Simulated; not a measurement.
# LiLaO3 (Pm-3m): settings compared

One crystal, LiLaO3, is run at these levels: PBEsol, PBEsol+U; tasks: band structure.

Everything below comes from runs of the program. Logs are shortened: lines on timing, memory, paths and dates and some standing lists are left out, and cuts for length are marked.

### Step 1. The crystal as given

The structure is cubic, space group Pm-3m (No. 221). Conventional cell: a = 3.823 Å, b = 3.823 Å, c = 3.823 Å, α = 90.00°, β = 90.00°, γ = 90.00°. La (site symmetry m-3m) has 12 O at 2.70 Å as nearest neighbours. Around O (site symmetry 4/mmm) lie 2 Li at 1.91 Å. Li (site symmetry m-3m) is surrounded by 6 O at 1.91 Å.

The cell comes from a database or a generator and needn't be the stable form of this composition.

### Step 2. Band structure, PBEsol

input.yaml

```yaml
crystal:
  lattice:
    - [3.822632, 0.0, 0.0]
    - [0.0, 3.822632, 0.0]
    - [0.0, 0.0, 3.822632]
  atoms:
    - { symbol: La, position: [0.0, 0.0, 0.0] }
    - { symbol: O, position: [0.0, 0.5, 0.5] }
    - { symbol: O, position: [0.5, 0.0, 0.5] }
    - { symbol: O, position: [0.5, 0.5, 0.0] }
    - { symbol: Li, position: [0.5, 0.5, 0.5] }
hamiltonian:
  xc: pbesol
  pseudopotentials: { kind: paw }
kpoints:
  mp_grid: { grid: [7, 7, 7] }
  band_path:
    path:
      - [[0.0, 0.0, 0.0], [0.0, 0.5, 0.0], [0.5, 0.5, 0.0], [0.0, 0.0, 0.0], [0.5, 0.5, 0.5], [0.0, 0.5, 0.0]]
      - [[0.5, 0.5, 0.0], [0.5, 0.5, 0.5]]
    npoints: 14
scf:
  occupations: { method: fermi_dirac, width: 0.05 }
  n_extra_bands: 12
output:
  forces: true
  stress: true
  eigenvalues: true
  fatbands: true
```

Potentials or basis: built-in PAW.

Command:

```sh
dft run input.yaml --threads 2 --pin off --max-ram 5632MiB --backend cpu --events-out ev --progress --plain --runs-dir out
```

Log:

```text
Warning: RAYON_NUM_THREADS=2 ignored (pool sized by the plan → 2); use --threads N
La: projections on atomic orbitals take those of the free atom [Kr 4d10] 4f0 5s2 5p6 5d1 6s2, of charge +0.00 (hamiltonian.pseudopotentials.projection_atoms); the dataset's partial waves leave at most 1.9e-5 of an orbital's norm unspanned inside its sphere
scf.n_extra_bands = 12 over 16 filled bands (N_el = 32.0): the run solves 28 bands
Engine: dft, x86_64-unknown-linux-gnu
Pseudopotentials: kind: paw
Pseudopotential: La, paw, valence charge 11, recommended cutoff 420 eV (normal), La.paw
Pseudopotential: O, paw, valence charge 6, recommended cutoff 420 eV (normal), O.paw
Pseudopotential: Li, paw, valence charge 3, recommended cutoff 420 eV (normal), Li.paw
Functional definition: PBEsol
  exchange = pbesol_x
  correlation = pbesol_c
Crystal: 5 atoms, lattice volume = 55.858 Å³
Basis set: ecut = 420 eV, 1045 PW (Γ), exchange–correlation on 54×54×54 points (8 copies of the dense FFT grid, shifted against one another)
Bands: 28, of which v1, the nominal top of the filled ones, is band 16 counted from 1 (15 counted from 0)
Symmetry: 48 space group operations
Space group: Pm-3m (ITA 221), of the structure as read, at distance tolerance 3.8e-5 Å
k-points: 20 of 343
Non-local potential: La, projectors of the file, l = 0: 3, l = 1: 2, l = 2: 2, l = 3: 3
Non-local potential: O, projectors of the file, l = 0: 2, l = 1: 2, l = 2: 1
Non-local potential: Li, projectors of the file, l = 0: 3, l = 1: 2, l = 2: 1
PAW form: soft (Blöchl's): semilocal exchange-correlation on the pseudo side does not see the compensation charge
PAW frozen core: La, regenerated for the run's functional, and the local potential with it (the file was generated under x = pbe(κ = 0.804, μ = 0.2195149727645171), c = pbe(β = 0.06672455060314922))
PAW frozen core: O, regenerated for the run's functional, and the local potential with it (the file was generated under x = pbe(κ = 0.804, μ = 0.2195149727645171), c = pbe(β = 0.06672455060314922))
PAW one-centre angular grid: La, 590 points (default); XC on 64 Gauss nodes
PAW one-centre angular grid: O, 110 points (default); XC on 64 Gauss nodes
PAW one-centre angular grid: Li, 110 points (default); XC on 64 Gauss nodes
Initial density: superposition of atomic densities (neutral atoms: chi_scale 0, normalization atom), corrected by the library's trained network
Initial wavefunctions: pseudopotential atomic-orbital guess
Functional: x = pbesol(κ = 0.804, μ = 0.12345679012345678), c = pbesol(β = 0.046)
SCF iter   1: F=—  HF=-8048.954913 eV  |F-HF|=—  |Δ(HF+E_count)|=         —  Δρ=1.89e-2  dr2=1.94e-1  ethr=1.77e-3  ⟨swp⟩=4.8  Hψ=2084  notcnv=0  defer=2
preconditioner: auto → Kerker (q_TF=auto, 2.486 Å⁻¹)  [metal: Δε(μ)=0.035 eV  Ē_g=12.271 eV  σ=0.050 eV  W_gap=0.17  n_scr=18 (ndim 8)  ℏωp=26.3 eV  f_vac=0.000  D(μ)=6.62/eV (n_scr^D=80)]
SCF iter   2: F=—  HF=-8048.912942 eV  |F-HF|=—  |Δ(HF+E_count)|=   4.20e-2  Δρ=6.20e-3  dr2=2.99e-2  ethr=6.07e-4  ⟨swp⟩=2.0  Hψ=761  notcnv=0  defer=61
SCF iter   3: F=—  HF=-8048.906529 eV  |F-HF|=—  |Δ(HF+E_count)|=   6.41e-3  Δρ=1.71e-3  dr2=2.31e-3  ethr=9.35e-5  ⟨swp⟩=2.0  Hψ=828  notcnv=0  defer=66
SCF iter   4: F=—  HF=-8048.905841 eV  |F-HF|=—  |Δ(HF+E_count)|=   6.89e-4  Δρ=3.07e-4  dr2=7.67e-5  ethr=7.22e-6  ⟨swp⟩=2.1  Hψ=778  notcnv=0  defer=66
SCF iter   5: F=—  HF=-8048.906018 eV  |F-HF|=—  |Δ(HF+E_count)|=   1.78e-4  Δρ=1.02e-4  dr2=7.74e-6  ethr=2.40e-7  ⟨swp⟩=2.5  Hψ=826  notcnv=0  defer=66
SCF iter   6: F=—  HF=-8048.906016 eV  |F-HF|=—  |Δ(HF+E_count)|=   2.10e-6  Δρ=3.02e-5  dr2=3.47e-7  ethr=2.42e-8  ⟨swp⟩=2.3  Hψ=748  notcnv=0  defer=66
SCF iter   7: F=-8048.906016 eV  HF=-8048.906016 eV  |F-HF|=8.02e-9  |Δ(HF+E_count)|=   3.05e-8  Δρ=9.16e-6  dr2=2.20e-8  ethr=3.13e-10  ⟨swp⟩=8.3  Hψ=2272  notcnv=0
SCF 1 converged in 7 iterations: F = -8048.906016 eV  dr2 = 2.20e-8
NSCF: frozen V_eff on 86 k-points
SCF converged after 7 iterations
Free energy (F): -8048.906016 eV
Harris-Foulkes:  -8048.906016 eV  (|F-HF|=8.02e-9)
Internal energy: -8048.850353 eV  (E = F + TS)
E sigma→0 (E₀):  -8048.878185 eV
Entropy (-TS):   -0.055663 eV (-11.133 meV/atom)
Fermi energy:    8.743809 eV
--- Per-component energies (eV) ---
  E_band       = -68.436379
  E_kinetic    = 729.662051
  E_local      = -1127.374962  (includes V_loc(G=0)·N_el)
  E_nonlocal   = 210.738434
  E_hartree    = 369.902007
  E_xc         = -366.036668
  E_vxc        = -439.513565  (∫ρ·V_xc dr)
  E_paw        = -5803.492203  (= ΣΔE_a)
  E_vpaw       = -181.760401  (= ΣTr[D̂ρ^β])
  E_aug_tail   = 0.007048  (compensation charges beyond the density's cutoff)
  E_ewald      = -2062.531433
  E_core_change = 0.275373  (= ΣΔE_core)
  E_smearing   = -0.055663  (= −TS)
  E_closure    = -0.000000  (closes the sum)
  Σ components = -8048.906016   (vs F -8048.906016, Δ=0.00e0)
--- Forces (eV/Å), atoms counted from 1 ---
  atom   1  La    -0.00000000     0.00000000     0.00000000
  atom   2  O      0.00000000     0.00000000    -0.00000000
  atom   3  O      0.00000000    -0.00000000     0.00000000
  atom   4  O      0.00000000     0.00000000     0.00000000
  atom   5  Li     0.00000000    -0.00000000    -0.00000000
  max |Σ_I F_I| component: 5.12e-29 eV/Å
--- Stress (GPa, compression-positive) ---
       -8.054856      -0.000000       0.000000
       -0.000000      -8.054856       0.000000
        0.000000       0.000000      -8.054856
  P = ⅓ Tr σ = -8.0549 GPa (-80.549 kbar)
--- Band table (eV; the first three rows and the last of 20) ---
  k-point 0: bands = ["-32.1959", "-21.4899", "-8.0555", "-6.6420", "-6.6420", "-4.9739", "-4.9739", "-4.9739", "5.7738", "5.7738", "5.7738", "7.5906", "7.5906", "7.5906", "9.0865", "9.0865", "9.0865", "12.4975", "12.4975", "13.4034", "13.5877", "13.5877", "13.5877", "13.7938", "13.7938", "13.7938", "15.3489", "15.3489"]
  k-point 1: bands = ["-32.1955", "-21.4758", "-8.1573", "-6.8674", "-6.6302", "-4.9471", "-4.9471", "-4.6748", "5.7295", "5.7295", "5.8758", "7.3286", "7.4937", "7.4937", "8.8256", "8.9780", "8.9780", "12.7360", "12.8253", "13.3840", "13.5585", "13.5585", "13.7180", "13.7312", "13.7312", "13.8937", "15.4224", "15.8461"]
  k-point 2: bands = ["-32.1945", "-21.4438", "-8.4226", "-7.1444", "-6.6036", "-4.8855", "-4.8855", "-4.2001", "5.5726", "5.5726", "6.1784", "6.8407", "7.4144", "7.4144", "8.2333", "8.7005", "8.7005", "13.0259", "13.2519", "13.3438", "13.5018", "13.5018", "13.6819", "13.6819", "14.3579", "14.3633", "15.5900", "16.8609"]
  k-point 19: bands = ["-32.1898", "-21.2957", "-7.5353", "-7.3299", "-7.3299", "-5.4372", "-5.4372", "-5.2466", "5.0953", "6.6559", "6.8367", "6.8367", "8.6045", "8.6045", "8.7752", "8.8767", "8.8767", "13.2402", "13.2402", "13.2612", "13.5038", "13.6382", "13.6382", "13.7297", "15.1334", "15.2037", "15.2037", "17.3393"]
```

Wall time 1.8 s (2 threads of Intel Xeon 6975P-C (Granite Rapids), shared host); peak memory 0.37 GiB.

Results:

```yaml
Free_energy: -8048.9060 eV
Pressure: -8.1 GPa
Band_gap_on_the_k_mesh: none (metal or under the smearing width)
```

Levels at the corners of the path, in eV from the Fermi level:
```csv
point,band 13,band 14,band 15,band 16,band 17,band 18
Γ,-1.15,-1.15,0.34,0.34,0.34,3.75
X,-1.23,-1.21,-1.21,-0.39,-0.39,4.37
M,-1.96,-1.00,-1.00,0.08,0.15,4.39
Γ,-1.15,-1.15,0.34,0.34,0.34,3.75
R,0.10,0.10,0.10,0.18,0.18,4.51
X,-1.23,-1.21,-1.21,-0.39,-0.39,4.37
M,-1.96,-1.00,-1.00,0.08,0.15,4.39
R,0.10,0.10,0.10,0.18,0.18,4.51
```

Caveat: the pressure holds a Pulay correction of +0.7 GPa for the finite cutoff; spin-orbit coupling is left out, which moves the levels of the heavy elements; the PAW data sets come from PBE, with cores solved anew for the run's functional, which leaves a small shift of forces and pressure.

### Step 3. Band structure, PBEsol+U

input.yaml: that of step 2 with these lines changed.

```diff
@@ -14,2 +14,3 @@
   pseudopotentials: { kind: paw }
+  hubbard: { sites: [{ species: La, l: f, u_eff: 1.0 }] }
 kpoints:
@@ -28,2 +29,2 @@
   eigenvalues: true
-  fatbands: true
+  fatbands: false
```

Potentials or basis: built-in PAW.

Command:

```sh
dft run input.yaml --threads 2 --pin off --max-ram 5632MiB --backend cpu --events-out ev --progress --plain --runs-dir out
```

Run time: 2.1 s. Hardware: 2 threads of Intel Xeon 6975P-C (Granite Rapids), shared host; peak memory 0.42 GiB.

Results (log left out):

| Item | Value |
| --- | --- |
| Free energy | -8048.7889 eV |
| Pressure | -7.7 GPa |
| Band gap on the k mesh | none (metal or under the smearing width) |

Levels at the corners of the path, in eV from the Fermi level:
```
point  band 13  band 14  band 15  band 16  band 17  band 18
    Γ    -1.13    -1.13     0.34     0.34     0.34     3.70
    X    -1.22    -1.20    -1.20    -0.39    -0.39     4.70
    M    -1.95    -1.01    -1.01     0.07     0.15     4.73
    Γ    -1.13    -1.13     0.34     0.34     0.34     3.70
    R     0.12     0.12     0.12     0.18     0.18     4.85
    X    -1.22    -1.20    -1.20    -0.39    -0.39     4.70
    M    -1.95    -1.01    -1.01     0.07     0.15     4.73
    R     0.12     0.12     0.12     0.18     0.18     4.85
```

Eigenvalues of the final occupation matrices:
| site | spin | trace | eigenvalues |
| --- | --- | --- | --- |
| site 1 | 1 | 0.11 | 0.01 0.01 0.01 0.01 0.03 0.03 0.03 |

Caveat: the magnetic or orbital state may not be the lowest; the pressure holds a Pulay correction of +0.7 GPa for the finite cutoff; spin-orbit coupling is left out, which moves the levels of the heavy elements; U without spin polarisation on a metal has little footing; the PAW data sets come from PBE, with cores solved anew for the run's functional, which leaves a small shift of forces and pressure.

### Step 4. Band structure, PBEsol+U

input.yaml: that of step 3 with these lines changed.

```diff
@@ -14,3 +14,3 @@
   pseudopotentials: { kind: paw }
-  hubbard: { sites: [{ species: La, l: f, u_eff: 1.0 }] }
+  hubbard: { sites: [{ species: La, l: f, u_eff: 2.0 }] }
 kpoints:
@@ -30 +30,5 @@
   fatbands: false
+  write_density: true
+  write_potential: true
+  elf: true
+  volumetric_format: npy
```

Command:

```sh
dft run input.yaml --threads 2 --pin off --max-ram 5632MiB --backend cpu --events-out ev --progress --plain --runs-dir out
```

Run time: 2 s. Hardware: 2 threads of Intel Xeon 6975P-C (Granite Rapids), shared host; peak memory 0.43 GiB.

The run converged. Its results:

- Free energy: -8048.6838 eV
- Pressure: -7.3 GPa
- Band gap on the k mesh: none (metal or under the smearing width)

Levels at the corners of the path, in eV from the Fermi level:
```
point  band 12  band 13  band 14  band 15  band 16  band 17  band 18  band 19
    Γ    -1.11    -1.11    -1.11     0.34     0.34     0.34     3.65     3.65
    X    -2.08    -1.22    -1.19    -1.19    -0.40    -0.40     5.06     5.26
    M    -2.19    -1.95    -1.01    -1.01     0.07     0.15     5.09     5.09
    Γ    -1.11    -1.11    -1.11     0.34     0.34     0.34     3.65     3.65
    R    -1.90     0.13     0.13     0.13     0.18     0.18     5.21     5.21
    X    -2.08    -1.22    -1.19    -1.19    -0.40    -0.40     5.06     5.26
    M    -2.19    -1.95    -1.01    -1.01     0.07     0.15     5.09     5.09
    R    -1.90     0.13     0.13     0.13     0.18     0.18     5.21     5.21
```

Eigenvalues of the final occupation matrices:
| site | spin | trace | eigenvalues |
| --- | --- | --- | --- |
| site 1 | 1 | 0.10 | 0.01 0.01 0.01 0.01 0.02 0.02 0.02 |

Caveat: the magnetic or orbital state may not be the lowest; the pressure holds a Pulay correction of +0.7 GPa for the finite cutoff; spin-orbit coupling is left out, which moves the levels of the heavy elements; U without spin polarisation on a metal has little footing; the PAW data sets come from PBE, with cores solved anew for the run's functional, which leaves a small shift of forces and pressure.

### Step 5. Band structure, PBEsol+U

input.yaml: that of step 4 with these lines changed.

```diff
@@ -14,3 +14,3 @@
   pseudopotentials: { kind: paw }
-  hubbard: { sites: [{ species: La, l: f, u_eff: 2.0 }] }
+  hubbard: { sites: [{ species: La, l: f, u_eff: 3.0 }] }
 kpoints:
@@ -30,5 +30 @@
   fatbands: false
-  write_density: true
-  write_potential: true
-  elf: true
-  volumetric_format: npy
```

Command:

```sh
dft run input.yaml --threads 2 --pin off --max-ram 5632MiB --backend cpu --events-out ev --progress --plain --runs-dir out
```

Run time: 2 s. Hardware: 2 threads of Intel Xeon 6975P-C (Granite Rapids), shared host; peak memory 0.42 GiB.

Results (log left out):

```yaml
Free_energy: -8048.5896 eV
Pressure: -6.9 GPa
Band_gap_on_the_k_mesh: none (metal or under the smearing width)
```

Levels at the corners of the path, in eV from the Fermi level:
```csv
point,band 13,band 14,band 15,band 16,band 17,band 18
Γ,-1.09,-1.09,0.34,0.34,0.34,3.61
X,-1.22,-1.19,-1.19,-0.40,-0.40,5.44
M,-1.94,-1.01,-1.01,0.06,0.15,5.47
Γ,-1.09,-1.09,0.34,0.34,0.34,3.61
R,0.14,0.14,0.14,0.18,0.18,5.59
X,-1.22,-1.19,-1.19,-0.40,-0.40,5.44
M,-1.94,-1.01,-1.01,0.06,0.15,5.47
R,0.14,0.14,0.14,0.18,0.18,5.59
```

Eigenvalues of the final occupation matrices:
```tsv
site	spin	trace	eigenvalues
site 1	1	0.09	0.01 0.01 0.01 0.01 0.02 0.02 0.02
```

Caveat: the magnetic or orbital state may not be the lowest; the pressure holds a Pulay correction of +0.7 GPa for the finite cutoff; spin-orbit coupling is left out, which moves the levels of the heavy elements; U without spin polarisation on a metal has little footing; the PAW data sets come from PBE, with cores solved anew for the run's functional, which leaves a small shift of forces and pressure.

### Step 6. Summary

```csv
level,U,hubbard projectors,double counting,gap on the mesh (eV),pressure (GPa)
PBEsol,-,-,-,none,-8.1
PBEsol+U,La f U = 1 eV,ortho-atomic (the default),fll (the default),none,-7.7
PBEsol+U,La f U = 2 eV,ortho-atomic (the default),fll (the default),none,-7.3
PBEsol+U,La f U = 3 eV,ortho-atomic (the default),fll (the default),none,-6.9
```

Alike in all rows: task band structure; potentials or basis built-in PAW; no spin polarisation; cell as given; k mesh 7 × 7 × 7; cutoff (eV) 420; smearing fermi-dirac 0.05 eV.

Every run on the cell as given and a fine mesh finds a metal. The pressure there spans -8.1 GPa (PBEsol) to -6.9 GPa (PBEsol+U); a positive pressure means that this level wants a larger cell, a negative one a smaller.

Caveats: spin-orbit coupling is left out, which moves the levels of the heavy elements; the PAW data sets come from PBE, with cores solved anew for the run's functional, which leaves a small shift of forces and pressure; the magnetic or orbital state may not be the lowest (some runs); U without spin polarisation on a metal has little footing (some runs).

Absolute energies hang on the potentials; compare differences alone.
